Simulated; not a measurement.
# Ga2O3: P on a Ga site, part 3 of 4

Aim: put P on a Ga site into a supercell of Ga2O3, relax it, and see where its spin, its levels and any extra charge sit.

DFT PBE, scalar-relativistic, plane waves, PAW.

### 4 The neutral defect

The input, input.yaml:

```yaml
crystal:
  lattice:
    - [-4.997398, -2.885249, 4.48355]
    - [4.997398, -2.885249, 4.48355]
    - [0.0, 5.770499, 4.48355]
  atoms:
    - { symbol: P, position: [0.8721224055, 0.3715665242, 0.3717755473], spin: 0.2 }
    - { symbol: Ga, position: [0.3596707255, 0.8597588466, 0.3578444626] }
    - { symbol: Ga, position: [0.3603333293, 0.3575527461, 0.8593808263] }
    - { symbol: Ga, position: [0.8581322384, 0.8591705327, 0.8600599271] }
    - { symbol: Ga, position: [0.6518051092, 0.1512326812, 0.1515037314] }
    - { symbol: Ga, position: [0.1486234558, 0.6493139437, 0.1468078846] }
    - { symbol: Ga, position: [0.1498744732, 0.146577236, 0.648356642] }
    - { symbol: Ga, position: [0.6471366096, 0.6480922657, 0.6495554529] }
    - { symbol: Ga, position: [0.1416391911, 0.1366600084, 0.1414059942] }
    - { symbol: Ga, position: [0.6416601687, 0.6411179713, 0.1368890452] }
    - { symbol: Ga, position: [0.6372493534, 0.1411283297, 0.6413683425] }
    - { symbol: Ga, position: [0.1455934466, 0.6450213868, 0.6452925612] }
    - { symbol: Ga, position: [0.3555157258, 0.3525037566, 0.3596604399] }
    - { symbol: Ga, position: [0.8599727803, 0.8548954744, 0.3527762995] }
    - { symbol: Ga, position: [0.8531003055, 0.359444144, 0.8551390875] }
    - { symbol: Ga, position: [0.3563157338, 0.8557944377, 0.856055712] }
    - { symbol: O, position: [0.721932213, 0.4036239223, 0.0750074963] }
    - { symbol: O, position: [0.2545369824, 0.8971449017, 0.0989301502] }
    - { symbol: O, position: [0.2522952611, 0.4028599245, 0.6025226931] }
    - { symbol: O, position: [0.7553148845, 0.903721613, 0.5942569355] }
    - { symbol: O, position: [0.9041363592, 0.0746071725, 0.2214150909] }
    - { symbol: O, position: [0.4042642159, 0.5939705297, 0.2549851657] }
    - { symbol: O, position: [0.3977080907, 0.0986679417, 0.754258508] }
    - { symbol: O, position: [0.903460594, 0.6023297821, 0.7520079038] }
    - { symbol: O, position: [0.5752299853, 0.2211513434, 0.4038692435] }
    - { symbol: O, position: [0.1028397534, 0.75172653, 0.4031449742] }
    - { symbol: O, position: [0.0945528874, 0.2547392606, 0.9040342861] }
    - { symbol: O, position: [0.5992076073, 0.754029701, 0.8973774183] }
    - { symbol: O, position: [0.2358901896, 0.0965891927, 0.401123537] }
    - { symbol: O, position: [0.7741900269, 0.5850800995, 0.4132866869], spin: 0.2 }
    - { symbol: O, position: [0.7476092328, 0.1014774812, 0.8905934099] }
    - { symbol: O, position: [0.2525094734, 0.5986532876, 0.9047137443] }
    - { symbol: O, position: [0.3909462406, 0.2470861804, 0.101701928] }
    - { symbol: O, position: [0.9014506787, 0.7353870288, 0.0968461929] }
    - { symbol: O, position: [0.9136029677, 0.2736165495, 0.5854248094], spin: 0.2 }
    - { symbol: O, position: [0.4050018307, 0.7519178371, 0.5989288529] }
    - { symbol: O, position: [0.0856464111, 0.4130645354, 0.2738588979], spin: 0.2 }
    - { symbol: O, position: [0.602005811, 0.8902464609, 0.247378907] }
    - { symbol: O, position: [0.5971690241, 0.4009232794, 0.7356392171] }
    - { symbol: O, position: [0.0992145707, 0.9045052705, 0.7522105495] }
magnetization:
  spin_polarized: true
basis:
  ecutwfc: 420
  fft_grid_basis: typed
kpoints:
  mp_grid: { grid: [3, 3, 3] }
hamiltonian:
  xc: pbe
  pseudopotentials: { kind: paw }
scf:
  occupations: { method: gaussian, width: 0.05 }
output:
  forces: true
  stress: false
  eigenvalues: true
  bader: true
  write_density: true
  volumetric_format: npy
  populations: true
```

Command:

```bash
$ dft run input.yaml --threads 4 --pin off --max-ram 10240MiB --backend cpu --events-out ev --progress --plain --runs-dir out
```

The log of the run:

```text
Warning: RAYON_NUM_THREADS=4 ignored (pool sized by the plan → 4); use --threads N
Engine: dft, x86_64-unknown-linux-gnu
Pseudopotentials: kind: paw
Pseudopotential: P, paw, valence charge 5, recommended cutoff 420 eV (normal), P.paw
Pseudopotential: Ga, paw, valence charge 13, recommended cutoff 420 eV (normal), Ga.paw
Pseudopotential: O, paw, valence charge 6, recommended cutoff 420 eV (normal), O.paw
Functional definition: PBE
  parameter kappa = 0.804
  parameter beta = 0.06672455060314922
  exchange = pbe_x(kappa = kappa, mu = beta*pi^2/3)
  correlation = pbe_c(beta = beta)
Crystal: 40 atoms, lattice volume = 387.883 Å³
Basis set: ecut = 420 eV, 7599 PW (Γ), exchange–correlation on 100×100×100 points (8 copies of the dense FFT grid, shifted against one another)
Bands: 213, of which v1, the nominal top of the filled ones, is band 172 counted from 1 (171 counted from 0)
Symmetry: 1 space group operations
Space group: P1 (ITA 1), of the structure as read, at distance tolerance 7.3e-5 Å
Magnetic group: BNS 1.1 (UNI 1), of the structure as read, at distance tolerance 7.3e-5 Å
k-points: 14 of 27 (time reversal used)
Non-local potential: P, projectors of the file, l = 0: 2, l = 1: 2, l = 2: 2
Non-local potential: Ga, projectors of the file, l = 0: 2, l = 1: 2, l = 2: 3, l = 3: 1
Non-local potential: O, projectors of the file, l = 0: 2, l = 1: 2, l = 2: 1
PAW form: soft (Blöchl's): semilocal exchange-correlation on the pseudo side does not see the compensation charge
PAW one-centre angular grid: P, 110 points (default); XC on 64 Gauss nodes
PAW one-centre angular grid: Ga, 590 points (default); XC on 64 Gauss nodes
PAW one-centre angular grid: O, 110 points (default); XC on 64 Gauss nodes
Initial density: superposition of atomic densities (chi_scale 0.1, normalization cell, long waves kept (reshape's long-wave potential 0.24 eV rms))
Starting moments: Σ|m| = 0.8 μB on 4 of 40 sites
Initial wavefunctions: pseudopotential atomic-orbital guess
Functional: x = pbe(κ = 0.804, μ = 0.2195149727645171), c = pbe(β = 0.06672455060314922)
SCF iter   1: F=—  HF=-71138.232086 eV  |F-HF|=—  |Δ(HF+E_count)|=         —  Δρ=5.80e-2 (↑5.80e-2 ↓5.78e-2)  dr2=2.91e1  dr2_m=8.69e-2  M=0.000 μB ∫|m|=0.178 μB  β_m=0.30  ethr=3.10e-3  ⟨swp⟩=5.9  Hψ=22047  notcnv=0  defer=34
preconditioner: auto → Resta (q_TF=auto, 2.674 Å⁻¹)  ε∞=4.4  [insulator: Δε(μ)=0.650 eV  Ē_g=19.083 eV  σ=0.050 eV  W_gap=1.00  n_scr=122 (ndim 8)  ℏωp=35.0 eV  f_vac=0.000  D(μ)=0.00/eV (n_scr^D=0)  ε∞_Penn≈4.4]
spin=Collinear: Resta preconditioning applied to the charge; magnetization (m = ρ↑ − ρ↓) channel mixes plain (no charge-response kernel on spin).
SCF iter   2: F=—  HF=-71132.230760 eV  |F-HF|=—  |Δ(HF+E_count)|=    6.00e0  Δρ=3.75e-2 (↑3.75e-2 ↓3.75e-2)  dr2=1.17e1  dr2_m=4.93e-2  M=0.000 μB ∫|m|=0.123 μB  β_m=0.30  ethr=3.10e-3  ⟨swp⟩=3.0  Hψ=11680  notcnv=0  defer=986
SCF iter   3: F=—  HF=-71128.551543 eV  |F-HF|=—  |Δ(HF+E_count)|=    3.68e0  Δρ=1.20e-2 (↑1.19e-2 ↓1.20e-2)  dr2=1.08e0  dr2_m=2.76e-2  M=0.000 μB ∫|m|=0.088 μB  β_m=0.30  ethr=3.10e-3  ⟨swp⟩=4.4  Hψ=10437  notcnv=0  defer=986
SCF iter   4: F=—  HF=-71128.126462 eV  |F-HF|=—  |Δ(HF+E_count)|=   4.25e-1  Δρ=3.79e-3 (↑3.79e-3 ↓3.47e-3)  dr2=9.63e-2  dr2_m=1.53e-2  M=0.000 μB ∫|m|=0.067 μB  β_m=0.30  ethr=3.13e-4  ⟨swp⟩=3.1  Hψ=11253  notcnv=0  defer=974
SCF iter   5: F=—  HF=-71128.180505 eV  |F-HF|=—  |Δ(HF+E_count)|=   5.40e-2  Δρ=2.78e-3 (↑2.73e-3 ↓2.78e-3)  dr2=4.35e-2  dr2_m=8.46e-3  M=0.000 μB ∫|m|=0.052 μB  β_m=0.30  ethr=2.80e-5  ⟨swp⟩=3.0  Hψ=9951  notcnv=0  defer=974
SCF iter   6: F=—  HF=-71128.211257 eV  |F-HF|=—  |Δ(HF+E_count)|=   3.08e-2  Δρ=1.65e-3 (↑1.21e-3 ↓1.65e-3)  dr2=9.37e-3  dr2_m=4.72e-3  M=0.000 μB ∫|m|=0.041 μB  β_m=0.30  ethr=1.26e-5  ⟨swp⟩=2.0  Hψ=9128  notcnv=0  defer=974
SCF iter   7: F=—  HF=-71128.214756 eV  |F-HF|=—  |Δ(HF+E_count)|=   3.50e-3  Δρ=9.35e-4 (↑9.35e-4 ↓8.75e-4)  dr2=8.11e-4  dr2_m=2.65e-3  M=0.000 μB ∫|m|=0.032 μB  β_m=0.30  ethr=2.72e-6  ⟨swp⟩=2.0  Hψ=9806  notcnv=0  defer=974
Mixer restart at iter 7: flushing history
spin-set hold released at iteration 7 (site moments contracting): the magnetisation degrees of freedom join the quasi-Newton model from the next iteration; the mixer history was flushed
SCF iter   8: F=—  HF=-71128.215940 eV  |F-HF|=—  |Δ(HF+E_count)|=   1.18e-3  Δρ=6.93e-4 (↑6.93e-4 ↓6.66e-4)  dr2=4.19e-4  dr2_m=1.50e-3  M=0.000 μB ∫|m|=0.025 μB  β_m=0.65  ethr=2.36e-7  ⟨swp⟩=2.6  Hψ=8816  notcnv=0  defer=974
SCF iter   9: F=—  HF=-71128.217660 eV  |F-HF|=—  |Δ(HF+E_count)|=   1.72e-3  Δρ=1.06e-4 (↑1.06e-4 ↓8.50e-5)  dr2=6.28e-5  dr2_m=1.06e-5  M=0.000 μB ∫|m|=0.004 μB  β_m=0.62  ethr=1.22e-7  ⟨swp⟩=2.1  Hψ=9809  notcnv=0  defer=974
SCF iter  10: F=—  HF=-71128.216807 eV  |F-HF|=—  |Δ(HF+E_count)|=   8.53e-4  Δρ=3.29e-5 (↑2.82e-5 ↓3.29e-5)  dr2=1.03e-5  dr2_m=1.41e-6  M=0.000 μB ∫|m|=0.002 μB  β_m=0.74  ethr=1.83e-8  ⟨swp⟩=2.0  Hψ=10460  notcnv=0  defer=974
SCF iter  11: F=—  HF=-71128.216813 eV  |F-HF|=—  |Δ(HF+E_count)|=   6.42e-6  Δρ=1.56e-5 (↑1.56e-5 ↓1.42e-5)  dr2=3.02e-6  dr2_m=8.88e-8  M=0.000 μB ∫|m|=0.000 μB  β_m=0.73  ethr=2.98e-9  ⟨swp⟩=2.0  Hψ=9747  notcnv=0  defer=974
SCF iter  12: F=—  HF=-71128.216814 eV  |F-HF|=—  |Δ(HF+E_count)|=   1.12e-6  Δρ=5.18e-6 (↑5.18e-6 ↓5.00e-6)  dr2=4.76e-7  dr2_m=4.68e-9  M=0.000 μB ∫|m|=0.000 μB  β_m=0.87  ethr=8.77e-10  ⟨swp⟩=2.0  Hψ=9702  notcnv=0  defer=974
SCF iter  13: F=—  HF=-71128.216815 eV  |F-HF|=—  |Δ(HF+E_count)|=   4.11e-7  Δρ=1.96e-6 (↑1.96e-6 ↓1.63e-6)  dr2=4.74e-8  dr2_m=5.13e-10  M=0.000 μB ∫|m|=0.000 μB  β_m=0.87  ethr=2.91e-11  ⟨swp⟩=14.1  Hψ=31610  notcnv=0
SCF iter  14: F=—  HF=-71128.216815 eV  |F-HF|=—  |Δ(HF+E_count)|=   2.40e-8  Δρ=1.60e-6 (↑1.15e-6 ↓1.60e-6)  dr2=2.23e-8  dr2_m=4.32e-10  M=0.000 μB ∫|m|=0.000 μB  β_m=0.73  ethr=1.38e-11  ⟨swp⟩=3.0  Hψ=15708  notcnv=0
SCF iter  15: F=-71128.216815 eV  HF=-71128.216815 eV  |F-HF|=7.71e-10  |Δ(HF+E_count)|=   3.89e-9  Δρ=4.42e-7 (↑4.42e-7 ↓2.90e-7)  dr2=9.20e-10  dr2_m=2.76e-10  M=0.000 μB ∫|m|=0.000 μB  ethr=6.48e-12  ⟨swp⟩=3.0  Hψ=15004  notcnv=0
SCF 1 converged in 15 iterations: F = -71128.216815 eV  dr2 = 9.20e-10
WARN: the starting moments were not kept: the SCF closed with an absolute magnetisation of 2.0e-5 μB, where they sum to 0.8 μB in size (4 sites). That is at most 0.1 of that sum. Measured as dr2_m measures the in/out step, that magnetisation stands 5.8e-11 eV from none, at or under the dr2_threshold of 1.0e-7 eV: it is no larger than a step whose dr2_m would equal this threshold. The system may hold no moment; this SCF shows only that its start led to no more than that. To try another start: raise the starting moments (crystal.atoms[].spin, magnetization.per_species, magnetization.initial_magnetization, or on a non-collinear deck that types none of these the spinor_matrix: blocks that start its atoms; where the total moment is fixed, keep their sum and leave initial_magnetization as it is; typed ones take the place of any that the run laid by itself, positive ones on a crystal's lanthanoids without a Hubbard term where scf.initial_density.shell_occupations: [] is typed) or, if the notice of its spin-set hold's release reads "site moments contracting" or "site moments show no strong build", lengthen the hold (scf.mixing.spin_hold: { on: { confirm: 4 } }). Each may lead to a state that holds a moment. A second SCF, from the converged charge density, with the starting moments and any scf.initial_density.shell_occupations laid on it anew, would have followed, and was not run: the deck does not ask for one (magnetization.retry_lost_moments is false, the default). To let it run, set magnetization.retry_lost_moments: true and run the deck again, where that key's refused combinations let it; where memory then withholds it, that run's warning says so.
SCF converged after 15 iterations
Magnetization: 0.0000 μB (172.0000 up, 172.0000 down)
Absolute magnetization: 0.0000 μB (∫|ρ↑−ρ↓|, with the PAW one-centre terms)
Spin contamination: 0.0000 ħ² per cell (⟨S²⟩ above its minimum at these occupations)
Per-site moments (μB) at R_I (Å): [(5.607344939883446e-7, 0.705766739313417), (-5.265790534774789e-9, 0.7913337924117317), (-5.3144276165772465e-9, 0.7913530555781381), (-5.285288486727403e-9, 0.7913389614031419), (-1.6054712728234923e-8, 0.8173268235107013), (4.650801954104333e-8, 0.7934679997909785), (4.658699703514814e-8, 0.793611546619392), (4.64477814701266e-8, 0.7934696398914503), (6.0823599296199986e-9, 0.771269585420825), (6.090886908557431e-9, 0.7712878159212045), (6.0737983270777645e-9, 0.7712407091093203), (-1.3631528352698659e-8, 0.7932184273850079), (1.3241829749971229e-8, 0.7641038076408316), (1.3192333433472631e-8, 0.7640824352008118), (1.3512150431966849e-8, 0.7642289129917011), (-1.6185278920243993e-9, 0.7895984179933325), (1.990144548620851e-7, 0.7642289129917011), (-1.2821081574406925e-8, 0.7895984179933325), (1.3460278096090147e-7, 0.7933288795460395), (1.4727321593456749e-7, 0.7932222643171551), (2.0041844350686132e-7, 0.7640824352008118), (1.468906675373975e-7, 0.7931502788086597), (-1.2370711573426394e-8, 0.7896378538344706), (1.3431854477855466e-7, 0.7932184273850079), (1.9915896443016589e-7, 0.7641038076408316), (1.3573268708751244e-7, 0.7932849413080293), (1.4703195389247405e-7, 0.7932376487325731), (-1.2813834228317987e-8, 0.7896161480647674), (1.7380958110996942e-7, 0.793611546619392), (-2.597890433951204e-6, 0.705766739313417), (1.0444142977693865e-7, 0.7913389614031419), (6.165406348036306e-8, 0.7931316919828882), (1.0542116646206424e-7, 0.7913530555781381), (1.7300581878317453e-7, 0.7934679997909785), (-2.601933654460499e-6, 0.7061326098662185), (6.05988462914116e-8, 0.7931043275345342), (-2.5973883865071766e-6, 0.7057701726475684), (1.0440287776310771e-7, 0.7913337924117317), (1.745166172038472e-7, 0.7934696398914503), (6.2550185027971e-8, 0.7931095020207164)]
Free energy (F): -71128.216815 eV
Harris-Foulkes:  -71128.216815 eV  (|F-HF|=7.71e-10)
Internal energy: -71128.216815 eV  (E = F + TS)
E sigma→0 (E₀):  -71128.216815 eV
Fermi energy:    12.090088 eV
--- Per-component energies (eV) ---
  E_band       = 32.535481
  E_kinetic    = 6058.354499
  E_local      = -33120.967345  (includes V_loc(G=0)·N_el)
  E_nonlocal   = 7695.182674
  E_hartree    = 14937.139307
  E_xc         = -2849.977215
  E_vxc        = -3174.896020  (∫ρ·V_xc dr)
  E_paw        = -34354.926269  (= ΣΔE_a)
  E_vpaw       = -7299.473235  (= ΣTr[D̂ρ^β])
  E_aug_tail   = 0.057676  (compensation charges beyond the density's cutoff)
  E_ewald      = -29493.080142
  E_smearing   = -0.000000  (= −TS)
  E_closure    = -0.000000  (closes the sum)
  Σ components = -71128.216815   (vs F -71128.216815, Δ=0.00e0)
--- Forces (eV/Å), atoms counted from 1 ---
  atom   1  P     -0.00202632     0.00605865    -0.03420213
  atom   2  Ga     0.00746390     0.00139227     0.00051685
  atom   3  Ga    -0.00168354    -0.00716198     0.00170020
  atom   4  Ga    -0.00574419     0.00410601    -0.00075922
  atom   5  Ga    -0.00079358    -0.00123384     0.02161228
  atom   6  Ga     0.00041656     0.00660410     0.00782655
  atom   7  Ga     0.00642550    -0.00679669     0.00519974
  atom   8  Ga    -0.00482715    -0.00184406     0.00874600
  atom   9  Ga     0.00647500     0.00660301    -0.00245148
  atom  10  Ga    -0.00969972     0.00257549    -0.00368670
  atom  11  Ga     0.00212267    -0.00940619    -0.00263690
  atom  12  Ga    -0.00012576    -0.00062111    -0.01501401
  atom  13  Ga     0.00477797     0.00765035     0.00220941
  atom  14  Ga    -0.00668637     0.00034271     0.00402686
  atom  15  Ga     0.00450236    -0.00218920     0.00468705
  atom  16  Ga    -0.00086289    -0.00152231    -0.00737323
  atom  17  O     -0.00129323     0.00441807    -0.01272014
  atom  18  O     -0.00516683    -0.00097674    -0.00210247
  atom  19  O      0.00290893     0.00308460     0.00016104
  atom  20  O     -0.00059021     0.00129519     0.00237759
  atom  21  O      0.00773755    -0.00132124    -0.00588301
  atom  22  O      0.00083538    -0.00102262     0.00375446
  atom  23  O      0.00156696     0.00269339    -0.00272207
  atom  24  O      0.00101854    -0.00284814    -0.00334884
  atom  25  O     -0.00253088    -0.00579779    -0.00839115
  atom  26  O     -0.00382756     0.00103146    -0.00112217
  atom  27  O     -0.00129512    -0.00446074     0.00404470
  atom  28  O      0.00076969    -0.00137314    -0.00177248
  atom  29  O      0.00209617    -0.00240502     0.00271050
  atom  30  O      0.00157555    -0.00658783     0.01327115
  atom  31  O     -0.00360451    -0.00315511     0.00007415
  atom  32  O      0.00532489     0.00172940    -0.00094381
  atom  33  O      0.00489446     0.00077561    -0.00091613
  atom  34  O      0.00065069     0.00389683    -0.00020783
  atom  35  O      0.00577897     0.00312024     0.01220411
  atom  36  O     -0.00322440     0.00178023    -0.00015438
  atom  37  O     -0.00816106     0.00254287     0.01231072
  atom  38  O      0.00170803     0.00123424     0.00097929
  atom  39  O     -0.00353620     0.00139124    -0.00035600
  atom  40  O     -0.00337015    -0.00360215    -0.00165234
  max |Σ_I F_I| component: 3.81e-6 eV/Å
--- Band table (eV; the first three rows and the last of 28) ---
[... 4 lines left out ...]
--- Löwdin populations: 40 sites ---
  site symbol       q [e]    m [muB]
     0      P      3.6453     0.0000
     1     Ga     11.9814    -0.0000
     2     Ga     11.9814    -0.0000
     3     Ga     11.9814    -0.0000
     4     Ga     11.9993    -0.0000
     5     Ga     11.9898     0.0000
     6     Ga     11.9898     0.0000
     7     Ga     11.9898     0.0000
     8     Ga     11.9927     0.0000
     9     Ga     11.9926     0.0000
    10     Ga     11.9926     0.0000
    11     Ga     11.9848    -0.0000
    12     Ga     11.9983     0.0000
    13     Ga     11.9983     0.0000
    14     Ga     11.9983     0.0000
    15     Ga     11.9783    -0.0000
    16      O      6.6527     0.0000
    17      O      6.6393    -0.0000
    18      O      6.6413     0.0000
    19      O      6.6408     0.0000
    20      O      6.6527     0.0000
    21      O      6.6408     0.0000
    22      O      6.6393    -0.0000
    23      O      6.6413     0.0000
    24      O      6.6527     0.0000
    25      O      6.6413     0.0000
    26      O      6.6408     0.0000
    27      O      6.6393    -0.0000
    28      O      6.6399     0.0000
    29      O      6.6299    -0.0000
    30      O      6.6330     0.0000
    31      O      6.6370     0.0000
    32      O      6.6330     0.0000
    33      O      6.6399     0.0000
    34      O      6.6299    -0.0000
    35      O      6.6370     0.0000
    36      O      6.6299    -0.0000
    37      O      6.6330     0.0000
    38      O      6.6399     0.0000
    39      O      6.6370     0.0000
  spilling = 0.003385 (of n_electrons = 344.000000)
--- Bader charges: 40 sites ---
  site symbol  charge [e]  shift [e]    m [muB]
     0      P      2.1803     0.0006     0.0000
     1     Ga      1.9000     0.0111     0.0000
     2     Ga      1.9000     0.0111     0.0000
     3     Ga      1.9001     0.0111     0.0000
     4     Ga      1.9248     0.0106     0.0000
     5     Ga      1.9095     0.0115     0.0000
     6     Ga      1.9096     0.0115     0.0000
     7     Ga      1.9095     0.0115     0.0000
     8     Ga      1.9086     0.0115     0.0000
     9     Ga      1.9085     0.0115     0.0000
    10     Ga      1.9086     0.0115     0.0000
    11     Ga      1.9046     0.0113     0.0000
    12     Ga      1.8989     0.0119     0.0000
    13     Ga      1.8990     0.0119     0.0000
    14     Ga      1.8989     0.0119     0.0000
    15     Ga      1.9120     0.0118     0.0000
    16      O     -1.2516     0.0087     0.0000
    17      O     -1.2778     0.0082     0.0000
    18      O     -1.2708     0.0078     0.0000
    19      O     -1.2713     0.0073     0.0000
    20      O     -1.2517     0.0087     0.0000
    21      O     -1.2713     0.0073     0.0000
    22      O     -1.2778     0.0082     0.0000
    23      O     -1.2708     0.0078     0.0000
    24      O     -1.2517     0.0087     0.0000
    25      O     -1.2708     0.0078     0.0000
    26      O     -1.2713     0.0073     0.0000
    27      O     -1.2778     0.0082     0.0000
    28      O     -1.2704     0.0076     0.0000
    29      O     -1.3835     0.0028     0.0000
    30      O     -1.2611     0.0070     0.0000
    31      O     -1.2712     0.0076     0.0000
    32      O     -1.2611     0.0070     0.0000
    33      O     -1.2704     0.0076     0.0000
    34      O     -1.3829     0.0028     0.0000
    35      O     -1.2712     0.0076     0.0000
    36      O     -1.3834     0.0028     0.0000
    37      O     -1.2611     0.0070     0.0000
    38      O     -1.2704     0.0076     0.0000
    39      O     -1.2712     0.0076     0.0000
  estimated error of the sums over rays = 4.9e-4 e
```

It took 3.3 min on 4 threads of Intel Xeon Platinum 8488C (Sapphire Rapids), shared host; peak memory 2.8 GiB.

Density of the defect cell less that of the perfect one in a lattice plane of the grid's cell (edges 7.31 and 7.31 Å, at 0.353 of the third edge), which holds P and Ga.

Ten even steps from '0' (-36.34 e/Å³) to '9' (3.53 e/Å³):
```
999999999999999999999999
999999999999999999999899
999999987999999999999889
999999998899998899999999
999999999999999999999999
999999999999999999999999
999999999999999999999999
999999999999999999999999
999999999999999999999999
999999999999999999999999
999999999999999999998999
999999999999998899985589
999999998899999999970079
999999998899999999987789
998889999999999999999999
988889999999999999989999
999999999999999998888999
999999999999999999888999
999999999999999999989999
999999999999999999999999
```
Columns run along the first of these edges and rows up along the second, over one cell in 24 and 20 even steps from the bottom left corner. Atoms in the plane (fractional): P at (0.87, 0.37), Ga at (0.36, 0.86), Ga at (0.36, 0.36), Ga at (0.85, 0.86).

(Continued in part 4 of 4.)
